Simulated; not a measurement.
# BGeH5+ (doublet): one geometry, many settings

Aim: run BGeH5+ (doublet) at one geometry under a spread of methods and options, and see what each costs and gives.

Computed with an electronic-structure code, Gaussian basis. Level: the settings change from run to run.

16 further runs of the same task are left out: 5 that didn't finish, 11 set aside as unsound or not needed.

### 1 What is computed

The geometry is a PBE0/def2-TZVP stationary point (not a proven minimum) of the parent state, kept for this charge and spin. No spin-orbit coupling is included. The filled d shell of Ge may be among the frozen orbitals whatever the setting's name suggests; the logs give the count.

7 atoms, charge 1, spin multiplicity 2.

Atoms are counted from 1 here; the program's logs count them from 0.

Bond lengths: Ge1–B2 2.058 Å, Ge1–H3 1.538 Å, Ge1–H4 1.542 Å, Ge1–H5 1.542 Å, B2–H6 1.194 Å, B2–H7 1.195 Å. Angles: B2–Ge1–H3 114.7°, B2–Ge1–H4 109.7°, B2–Ge1–H5 109.7°, H3–Ge1–H4 107.9°, H3–Ge1–H5 107.9°, H4–Ge1–H5 106.6°, Ge1–B2–H6 122.4°, Ge1–B2–H7 119.3°, H6–B2–H7 118.3°.

### 2 BCCD/STO-3G

File in.yaml:

```yaml
crystal:
  periodic: [false, false, false]
  atoms:
    - {symbol: Ge, position_ang: [0.000000, 0.000848, 0.293017]}
    - {symbol: B, position_ang: [0.000000, 0.007511, -1.764478]}
    - {symbol: H, position_ang: [0.000000, 1.396299, 0.939761]}
    - {symbol: H, position_ang: [1.236205, -0.761722, 0.811362]}
    - {symbol: H, position_ang: [-1.236205, -0.761722, 0.811362]}
    - {symbol: H, position_ang: [0.000000, 1.017939, -2.401105]}
    - {symbol: H, position_ang: [0.000000, -1.032484, -2.352939]}
basis:
  gaussian: {orbitals: STO-3G}
total_charge: 1
magnetization: {spin_polarized: false, initial_magnetization: 1}
hamiltonian: {xc: {name: PBE0}}
correlation: {method: bccd, electrons: all, diis_vectors: 2}
```

Run with:

```sh
dft run in.yaml --threads 1 --pin off --events-out ev --progress --plain --max-ram 2393MiB
```

The program printed (excerpt; [...] marks lines left out):

```text
Functional definition: PBE0
  name "PBE0"
  cite "Adamo & Barone, J. Chem. Phys. 110, 6158 (1999) doi:10.1063/1.478522"
  cite "Perdew, Burke & Ernzerhof, Phys. Rev. Lett. 77, 3865 (1996) doi:10.1103/PhysRevLett.77.3865"
  parent pbe
[...]
309 factors; integrals over basis functions are off by at most 8.2e-5 eV
[...]
mean field -56598.77505996 eV, -2079.9666194260 hartree, gradient 3.5e-6 eV, S^2 0.750000; 8 other end points of the search recorded, 0 dependent functions left out
[...]
reference -56562.51252045 eV, -2078.6339956787 hartree; 21, 20 occupied and 7, 8 virtual orbitals, 309 factors
second order -2.55366521 eV of doubles, -0.89600164 eV of singles
cycle   1  -3.84244756 eV  change   -4.5e-1 eV  update   1.0e-1
[...]
cycle  26  -4.25737056 eV  change    1.6e-6 eV  update   2.2e-5
Total energy: -56566.76989101 eV, -2078.7904511609 hartree
```

Run time: 4.7 s. Hardware: 1 thread of Arm Neoverse V2, shared host.

From the report: correlation -4.2574 eV; largest double amplitude 0.06.

### 3 CCSDT(Q)/B on ROHF/STO-3G

in.yaml: that of step 2 with these lines changed.

```diff
@@ -11,6 +11,6 @@
 basis:
-  gaussian: {orbitals: STO-3G}
+  gaussian: {orbitals: STO-3G, fitting: {mean_field: def2-universal-jkfit}, point_charges: [{charge: 0.50, position_ang: [5.481, 0.846, -0.234]}]}
 total_charge: 1
 magnetization: {spin_polarized: false, initial_magnetization: 1}
-hamiltonian: {xc: {name: PBE0}}
-correlation: {method: bccd, electrons: all, diis_vectors: 2}
+correlation: {method: ccsdt_q_b, electrons: outside_noble_gas}
+output: {forces: true}
```

Same command.

The program printed (excerpt; [...] marks lines left out):

```text
Functional definition: HF
  name "HF"
  cite "Fock, Z. Phys. 61, 126 (1930) doi:10.1007/BF01340294"
  parent pbe
[...]
431 factors; integrals over basis functions are off by at most 1.6e-2 eV
[...]
mean field -56562.57577336 eV, -2078.6363201802 hartree, gradient 2.8e-6 eV, S^2 0.750000; 2 other end points of the search recorded, 0 dependent functions left out
determinant -56562.57577336 eV, -2078.6363201802 hartree, with singles and doubles -56565.33652885 eV, -2078.7377760729 hartree
determinant -56560.87586219 eV, -2078.5738495969 hartree, with singles and doubles -56563.84071284 eV, -2078.6828058485 hartree
15 core orbitals not correlated, not the lowest: weight in the atoms' cores, before any rotation towards them, 0.874 or more for the frozen orbitals, at most 0.102 for the correlated occupied ones
[...]
second order -1.83573136 eV of doubles, -0.01400569 eV of singles
cycle   1  -2.42610886 eV  change   -5.8e-1 eV  update   6.8e-2
[...]
cycle  20  -2.80600544 eV  change   -5.1e-7 eV  update   5.5e-7
perturbative correction -0.00051701 eV, -0.0000189999 hartree
[...]
Total energy: -56565.38229582 eV, -2078.7394579780 hartree
Atom 0 at     0.000000     0.000848     0.293017 Å, force    -0.064658    -0.062766     4.998325 eV/Å
Atom 1 at     0.000000     0.007511    -1.764478 Å, force    -0.158389    -0.231846    -3.137968 eV/Å
Atom 2 at     0.000000     1.396299     0.939761 Å, force     0.030707    -0.540885    -1.167670 eV/Å
Atom 3 at     1.236205    -0.761722     0.811362 Å, force    -0.500468     0.379976    -1.166700 eV/Å
Atom 4 at    -1.236205    -0.761722     0.811362 Å, force     0.431340     0.312632    -1.160137 eV/Å
Atom 5 at     0.000000     1.017939    -2.401105 Å, force     0.020236     0.807496     0.818472 eV/Å
Atom 6 at     0.000000    -1.032484    -2.352939 Å, force     0.024971    -0.699056     0.800450 eV/Å
Dipole moment:    -0.035646    -0.013554    -0.571673 e Å
```

Wall time 7.5 s (1 thread of Arm Neoverse V2, shared host).

From the report: correlation -2.8065 eV; T1 0.013; largest double amplitude 0.06.

### 4 CCSD on UHF/6-31G

in.yaml: that of step 3 with these lines changed.

```diff
@@ -11,6 +11,6 @@
 basis:
-  gaussian: {orbitals: STO-3G, fitting: {mean_field: def2-universal-jkfit}, point_charges: [{charge: 0.50, position_ang: [5.481, 0.846, -0.234]}]}
+  gaussian: {orbitals: 6-31G}
 total_charge: 1
-magnetization: {spin_polarized: false, initial_magnetization: 1}
-correlation: {method: ccsdt_q_b, electrons: outside_noble_gas}
-output: {forces: true}
+magnetization: {spin_polarized: true, initial_magnetization: 1}
+correlation: {method: ccsd, electrons: outside_noble_gas}
+scf: {omitted_lower_state_checks: [cluster_reference]}
```

Launched as before.

The program printed (excerpt; [...] marks lines left out):

```text
Functional definition: HF
  name "HF"
  cite "Fock, Z. Phys. 61, 126 (1930) doi:10.1007/BF01340294"
  parent pbe
[...]
536 factors; integrals over basis functions are off by at most 4.2e-4 eV
[...]
mean field -57203.16887175 eV, -2102.1776823365 hartree, gradient 9.2e-6 eV, S^2 0.754776; 2 other end points of the search recorded, 0 dependent functions left out
15 core orbitals not correlated: weight in the atoms' cores, before any rotation towards them, 0.998 or more for the frozen orbitals, at most 0.001 for the correlated occupied ones
reference -57203.16887175 eV, -2102.1776823365 hartree; 6, 5 occupied and 27, 28 virtual orbitals, 536 factors
second order -2.66619767 eV of doubles, -0.00000000 eV of singles
cycle   1  -3.30321156 eV  change   -6.4e-1 eV  update   6.9e-2
[...]
cycle  12  -3.63137076 eV  change   -1.0e-5 eV  update   1.3e-5
Total energy: -57206.80024251 eV, -2102.3111327504 hartree
Checks for a lower state left out: cluster_reference
```

It took 0.96 s on 1 thread of Arm Neoverse V2, shared host.

From the report: ⟨S²⟩ of the determinant 0.755 (pure doublet: 0.75); correlation -3.6314 eV; T1 0.013; largest double amplitude 0.04.

### 5 MRCISD+Q(3,9)/STO-3G

in.yaml: that of step 4 with these lines changed.

```diff
@@ -11,6 +11,6 @@
 basis:
-  gaussian: {orbitals: 6-31G}
+  gaussian: {orbitals: STO-3G}
 total_charge: 1
-magnetization: {spin_polarized: true, initial_magnetization: 1}
-correlation: {method: ccsd, electrons: outside_noble_gas}
-scf: {omitted_lower_state_checks: [cluster_reference]}
+magnetization: {spin_polarized: false, initial_magnetization: 1}
+correlation: {method: fic_mrcisd_q, electrons: outside_noble_gas, active_space: {window: {electrons: 3, orbitals: 9}}}
+scf: {lower_state_search: off}
```

Same command.

The program printed (excerpt; [...] marks lines left out):

```text
Functional definition: HF
  name "HF"
  cite "Fock, Z. Phys. 61, 126 (1930) doi:10.1007/BF01340294"
  parent pbe
[...]
309 factors; integrals over basis functions are off by at most 8.2e-5 eV
[...]
mean field -56563.82950243 eV, -2078.6823938735 hartree, gradient 1.8e-6 eV, S^2 0.750000; 0 other end points of the search recorded, 0 dependent functions left out
reference -56563.82950243 eV, -2078.6823938735 hartree; 21, 20 occupied and 7, 8 virtual orbitals, 309 factors
state -56564.31637551 eV, -2078.7002861291 hartree
contracted CI cycle   1: correlation 0.00000000 eV, 0.0000000000 hartree, residual 9.25e0 eV
contracted CI cycle   2: correlation -2.05828858 eV, -0.0756407101 hartree, residual 2.10e0 eV
contracted CI cycle   3: correlation -2.17313330 eV, -0.0798611757 hartree, residual 4.05e-1 eV
contracted CI cycle   4: correlation -2.17789514 eV, -0.0800361703 hartree, residual 1.18e-1 eV
contracted CI cycle   5: correlation -2.17837022 eV, -0.0800536292 hartree, residual 3.70e-2 eV
contracted CI cycle   6: correlation -2.17841030 eV, -0.0800551019 hartree, residual 9.99e-3 eV
contracted CI cycle   7: correlation -2.17841334 eV, -0.0800552137 hartree, residual 2.93e-3 eV
contracted CI cycle   8: correlation -2.17841362 eV, -0.0800552239 hartree, residual 8.50e-4 eV
state -56564.31637551 eV, -2078.7002861291 hartree; corrected -56566.62813439 eV, -2078.7852417013 hartree
Total energy: -56566.62813439 eV, -2078.7852417013 hartree
Checks for a lower state left out: stability, starts, cluster_reference, orbital_swaps, neighbouring_geometries, increment
```

Wall time 1.5 s (1 thread of Arm Neoverse V2, shared host); peak memory 0.28 GiB.

From the report: 182 determinants; active occupations 1.97, 1.00, 0.03, 0.00, 0.00, 0.00, 0.00, 0.00, 0.00.

### 6 MP2 on ROHF/STO-3G

in.yaml: that of step 5 with these lines changed.

```diff
@@ -14,3 +14,3 @@
 magnetization: {spin_polarized: false, initial_magnetization: 1}
-correlation: {method: fic_mrcisd_q, electrons: outside_noble_gas, active_space: {window: {electrons: 3, orbitals: 9}}}
+correlation: {method: mp2, electrons: outside_noble_gas}
 scf: {lower_state_search: off}
```

The command is unchanged.

The program printed (excerpt; [...] marks lines left out):

```text
Functional definition: HF
  name "HF"
  cite "Fock, Z. Phys. 61, 126 (1930) doi:10.1007/BF01340294"
  parent pbe
[...]
309 factors; integrals over basis functions are off by at most 8.2e-5 eV
[...]
mean field -56563.82950243 eV, -2078.6823938735 hartree, gradient 1.8e-6 eV, S^2 0.750000; 0 other end points of the search recorded, 0 dependent functions left out
15 core orbitals not correlated, not the lowest: weight in the atoms' cores, before any rotation towards them, 0.869 or more for the frozen orbitals, at most 0.102 for the correlated occupied ones
reference -56563.82950243 eV, -2078.6823938735 hartree; 6, 5 occupied and 7, 8 virtual orbitals, 309 factors
second order -1.83610720 eV of doubles, -0.01396660 eV of singles
Total energy: -56565.67957623 eV, -2078.7503828318 hartree
Checks for a lower state left out: stability, starts, cluster_reference, orbital_swaps, neighbouring_geometries, increment
```

Run time: 0.12 s. Hardware: 1 thread of Arm Neoverse V2, shared host.

### 7 HF/cc-pVDZ

in.yaml: that of step 6 with these lines changed.

```diff
@@ -11,6 +11,6 @@
 basis:
-  gaussian: {orbitals: STO-3G}
+  gaussian: {orbitals: cc-pVDZ, fitting: {mean_field: def2-universal-jkfit}}
 total_charge: 1
 magnetization: {spin_polarized: false, initial_magnetization: 1}
-correlation: {method: mp2, electrons: outside_noble_gas}
-scf: {lower_state_search: off}
+hamiltonian: {xc: hf}
+output: {forces: true, orbitals: {seedname: orbitals}}
```

The command is unchanged.

The program printed (excerpt; [...] marks lines left out):

```text
Functional definition: HF
  name "HF"
  cite "Fock, Z. Phys. 61, 126 (1930) doi:10.1007/BF01340294"
  parent pbe
[...]
431 factors; integrals over basis functions are off by at most 3.6e-1 eV
[...]
mean field -57212.32244351 eV, -2102.5140698938 hartree, gradient 1.8e-5 eV, S^2 0.750000; 0 other end points of the search recorded, 0 dependent functions left out
[...]
reference -57212.32244351 eV, -2102.5140698938 hartree; 21, 20 occupied and 45, 46 virtual orbitals, 431 factors
Total energy: -57212.32244351 eV, -2102.5140698938 hartree
Atom 0 at     0.000000     0.000848     0.293017 Å, force     0.000000    -0.076162     5.840258 eV/Å
Atom 1 at     0.000000     0.007511    -1.764478 Å, force    -0.000000    -0.148036    -5.221291 eV/Å
Atom 2 at     0.000000     1.396299     0.939761 Å, force    -0.000000     0.145180    -0.891435 eV/Å
Atom 3 at     1.236205    -0.761722     0.811362 Å, force     0.135027     0.000979    -0.976414 eV/Å
Atom 4 at    -1.236205    -0.761722     0.811362 Å, force    -0.135027     0.000979    -0.976414 eV/Å
Atom 5 at     0.000000     1.017939    -2.401105 Å, force    -0.000000     0.564714     1.100965 eV/Å
Atom 6 at     0.000000    -1.032484    -2.352939 Å, force     0.000000    -0.487656     1.124330 eV/Å
Dipole moment:    -0.000000    -0.000855    -0.676729 e Å
```

It took 0.6 s on 1 thread of Arm Neoverse V2, shared host.

### 8 CCSD on ROHF/6-31G

in.yaml: that of step 7 with these lines changed.

```diff
@@ -11,6 +11,5 @@
 basis:
-  gaussian: {orbitals: cc-pVDZ, fitting: {mean_field: def2-universal-jkfit}}
+  gaussian: {orbitals: 6-31G}
 total_charge: 1
 magnetization: {spin_polarized: false, initial_magnetization: 1}
-hamiltonian: {xc: hf}
-output: {forces: true, orbitals: {seedname: orbitals}}
+correlation: {method: ccsd, electrons: outside_noble_gas, diis_vectors: 2}
```

Same command.

The program printed (excerpt; [...] marks lines left out):

```text
Functional definition: HF
  name "HF"
  cite "Fock, Z. Phys. 61, 126 (1930) doi:10.1007/BF01340294"
  parent pbe
[...]
536 factors; integrals over basis functions are off by at most 4.2e-4 eV
[...]
mean field -57203.12864328 eV, -2102.1762039675 hartree, gradient 1.5e-6 eV, S^2 0.750000; 4 other end points of the search recorded, 0 dependent functions left out
[...]
determinant -57203.12864328 eV, -2102.1762039675 hartree, with singles and doubles -57206.78984369 eV, -2102.3107506007 hartree
determinant -57201.50637629 eV, -2102.1165867551 hartree, with singles and doubles -57205.42532055 eV, -2102.2606053002 hartree
15 core orbitals not correlated: weight in the atoms' cores, before any rotation towards them, 0.998 or more for the frozen orbitals, at most 0.001 for the correlated occupied ones
reference -57203.12864328 eV, -2102.1762039675 hartree; 6, 5 occupied and 27, 28 virtual orbitals, 536 factors
second order -2.68235917 eV of doubles, -0.02521840 eV of singles
cycle   1  -3.65932159 eV  change   -1.1e-1 eV  update   1.4e-2
[...]
cycle  13  -3.67045678 eV  change    4.3e-6 eV  update   1.4e-5
Total energy: -57206.79910007 eV, -2102.3110907663 hartree
```

It took 2.2 s on 1 thread of Arm Neoverse V2, shared host.

From the report: correlation -3.6705 eV; T1 0.016; largest double amplitude 0.04.

### 9 CCSD on ROHF/def2-mTZVP

in.yaml: that of step 8 with these lines changed.

```diff
@@ -11,5 +11,7 @@
 basis:
-  gaussian: {orbitals: 6-31G}
+  gaussian: {orbitals: def2-mTZVP, fitting: {mean_field: def2-universal-jkfit}}
 total_charge: 1
 magnetization: {spin_polarized: false, initial_magnetization: 1}
-correlation: {method: ccsd, electrons: outside_noble_gas, diis_vectors: 2}
+correlation: {method: ccsd, electrons: outside_noble_gas}
+scf: {lower_state_search: full}
+output: {forces: true}
```

Same command.

The program printed (excerpt; [...] marks lines left out):

```text
Functional definition: HF
  name "HF"
  cite "Fock, Z. Phys. 61, 126 (1930) doi:10.1007/BF01340294"
  parent pbe
[...]
431 factors; integrals over basis functions are off by at most 6.3e-1 eV
[...]
mean field -57213.07941013 eV, -2102.5418879042 hartree, gradient 1.8e-6 eV, S^2 0.750000; 9 other end points of the search recorded, 0 dependent functions left out
[...]
determinant -57213.07941013 eV, -2102.5418879042 hartree, with singles and doubles -57217.98090399 eV, -2102.7220144813 hartree
determinant -57211.38573922 eV, -2102.4796466462 hartree, with singles and doubles -57216.66176903 eV, -2102.6735371655 hartree
15 core orbitals not correlated: weight in the atoms' cores, before any rotation towards them, 0.999 or more for the frozen orbitals, at most 0.000 for the correlated occupied ones
reference -57213.07941013 eV, -2102.5418879042 hartree; 6, 5 occupied and 49, 50 virtual orbitals, 431 factors
second order -3.77553634 eV of doubles, -0.04061575 eV of singles
cycle   1  -4.87687490 eV  change   -2.3e-1 eV  update   2.1e-2
[...]
cycle  15  -4.90342502 eV  change    3.8e-7 eV  update   9.3e-7
[...]
Total energy: -57217.98283515 eV, -2102.7220854500 hartree
Atom 0 at     0.000000     0.000848     0.293017 Å, force    -0.000000     0.128624     4.287694 eV/Å
Atom 1 at     0.000000     0.007511    -1.764478 Å, force     0.000000    -0.229216    -4.328436 eV/Å
Atom 2 at     0.000000     1.396299     0.939761 Å, force     0.000000     0.418080    -0.596483 eV/Å
Atom 3 at     1.236205    -0.761722     0.811362 Å, force     0.420223    -0.212842    -0.707004 eV/Å
Atom 4 at    -1.236205    -0.761722     0.811362 Å, force    -0.420223    -0.212842    -0.707004 eV/Å
Atom 5 at     0.000000     1.017939    -2.401105 Å, force    -0.000000     0.490319     1.030996 eV/Å
Atom 6 at     0.000000    -1.032484    -2.352939 Å, force    -0.000000    -0.382122     1.020239 eV/Å
Dipole moment:     0.000000    -0.013675    -0.631604 e Å
```

It took 10 s on 1 thread of Arm Neoverse V2, shared host.

From the report: correlation -4.9034 eV; T1 0.022; largest double amplitude 0.04.

### 10 BCCD/cc-pVDZ

in.yaml: that of step 9 with these lines changed.

```diff
@@ -11,7 +11,7 @@
 basis:
-  gaussian: {orbitals: def2-mTZVP, fitting: {mean_field: def2-universal-jkfit}}
+  gaussian: {orbitals: cc-pVDZ}
 total_charge: 1
 magnetization: {spin_polarized: false, initial_magnetization: 1}
-correlation: {method: ccsd, electrons: outside_noble_gas}
-scf: {lower_state_search: full}
+hamiltonian: {xc: {name: r2SCAN}}
+correlation: {method: bccd, electrons: outside_noble_gas, diis_vectors: 12}
 output: {forces: true}
```

Same command.

The program printed (excerpt; [...] marks lines left out):

```text
Functional definition: r2SCAN
  name "r2SCAN"
  cite "Furness, Kaplan, Ning, Perdew & Sun, J. Phys. Chem. Lett. 11, 8208 (2020) doi:10.1021/acs.jpclett.0c02405"
  cite "Furness, Kaplan, Ning, Perdew & Sun, J. Phys. Chem. Lett. 11, 9248 (2020) doi:10.1021/acs.jpclett.0c03077"
  parent r2scan
[...]
672 factors; integrals over basis functions are off by at most 1.0e-3 eV
[...]
mean field -57262.14670222 eV, -2104.3450776296 hartree, gradient 9.5e-6 eV, S^2 0.750000; 8 other end points of the search recorded, 0 dependent functions left out
[...]
15 core orbitals not correlated: weight in the atoms' cores, before any rotation towards them, 0.999 or more for the frozen orbitals, at most 0.000 for the correlated occupied ones
reference -57211.63606453 eV, -2102.4888459317 hartree; 6, 5 occupied and 45, 46 virtual orbitals, 672 factors
second order -4.72552442 eV of doubles, -0.37519007 eV of singles
cycle   1  -5.84385949 eV  change   -7.5e-1 eV  update   6.8e-2
[...]
cycle  16  -6.13430769 eV  change    4.4e-9 eV  update   3.5e-7
[...]
Total energy: -57217.77037222 eV, -2102.7142775815 hartree
Atom 0 at     0.000000     0.000848     0.293017 Å, force     0.000000     0.099758     4.674360 eV/Å
Atom 1 at     0.000000     0.007511    -1.764478 Å, force    -0.000000    -0.198577    -4.133899 eV/Å
Atom 2 at     0.000000     1.396299     0.939761 Å, force    -0.000000     0.336409    -0.661602 eV/Å
Atom 3 at     1.236205    -0.761722     0.811362 Å, force     0.346061    -0.163135    -0.763801 eV/Å
Atom 4 at    -1.236205    -0.761722     0.811362 Å, force    -0.346061    -0.163135    -0.763801 eV/Å
Atom 5 at     0.000000     1.017939    -2.401105 Å, force     0.000000     0.892309     0.813964 eV/Å
Atom 6 at     0.000000    -1.032484    -2.352939 Å, force     0.000000    -0.803629     0.834779 eV/Å
Dipole moment:    -0.000000    -0.011034    -0.630169 e Å
```

Wall time 28 s (1 thread of Arm Neoverse V2, shared host); peak memory 0.35 GiB.

From the report: correlation -6.1343 eV; largest double amplitude 0.03.

### 11 All runs side by side

Where basis and cores are those of an earlier UCCSDT(Q)/cc-pVDZ run (-57218.1750 eV), and the state is the same kind, the miss against it is given.

```tsv
level	correlated	functions	energy (eV)	from UCCSDT(Q) (meV)	time
BCCD/STO-3G (on PBE0 orbitals)	all	28	-56566.7699		4.7 s
CCSDT(Q)/B on ROHF/STO-3G (beside a point charge)	outside noble gas	28	-56565.3823		7.5 s
CCSD on UHF/6-31G	outside noble gas	48	-57206.8002		0.96 s
MRCISD+Q(3,9)/STO-3G	outside noble gas	28	-56566.6281		1.5 s
MP2 on ROHF/STO-3G	outside noble gas	28	-56565.6796		0.12 s
HF/cc-pVDZ		66	-57212.3224	5852.5	0.6 s
CCSD on ROHF/6-31G	outside noble gas	48	-57206.7991		2.2 s
CCSD on ROHF/def2-mTZVP	outside noble gas	70	-57217.9828		10 s
BCCD/cc-pVDZ (on r2SCAN orbitals)	outside noble gas	66	-57217.7704	404.6	28 s
```

### 12 Outcome

| quantity | value |
| --- | --- |
| runs | 9 |
| quickest | MP2 on ROHF/STO-3G, 0.12 s |
| slowest | BCCD/cc-pVDZ (on r2SCAN orbitals), 28 s |

In words: Total energies in different bases, with other cores or another treatment of relativity can't be set against each other. BCCD/cc-pVDZ (on r2SCAN orbitals) took 229 times as long as MP2 on ROHF/STO-3G; the jobs differ in more than the method. Hartree-Fock, CASSCF and CASCI lack dynamic correlation by design. Cores frozen from Kohn-Sham orbitals shift the total energy.
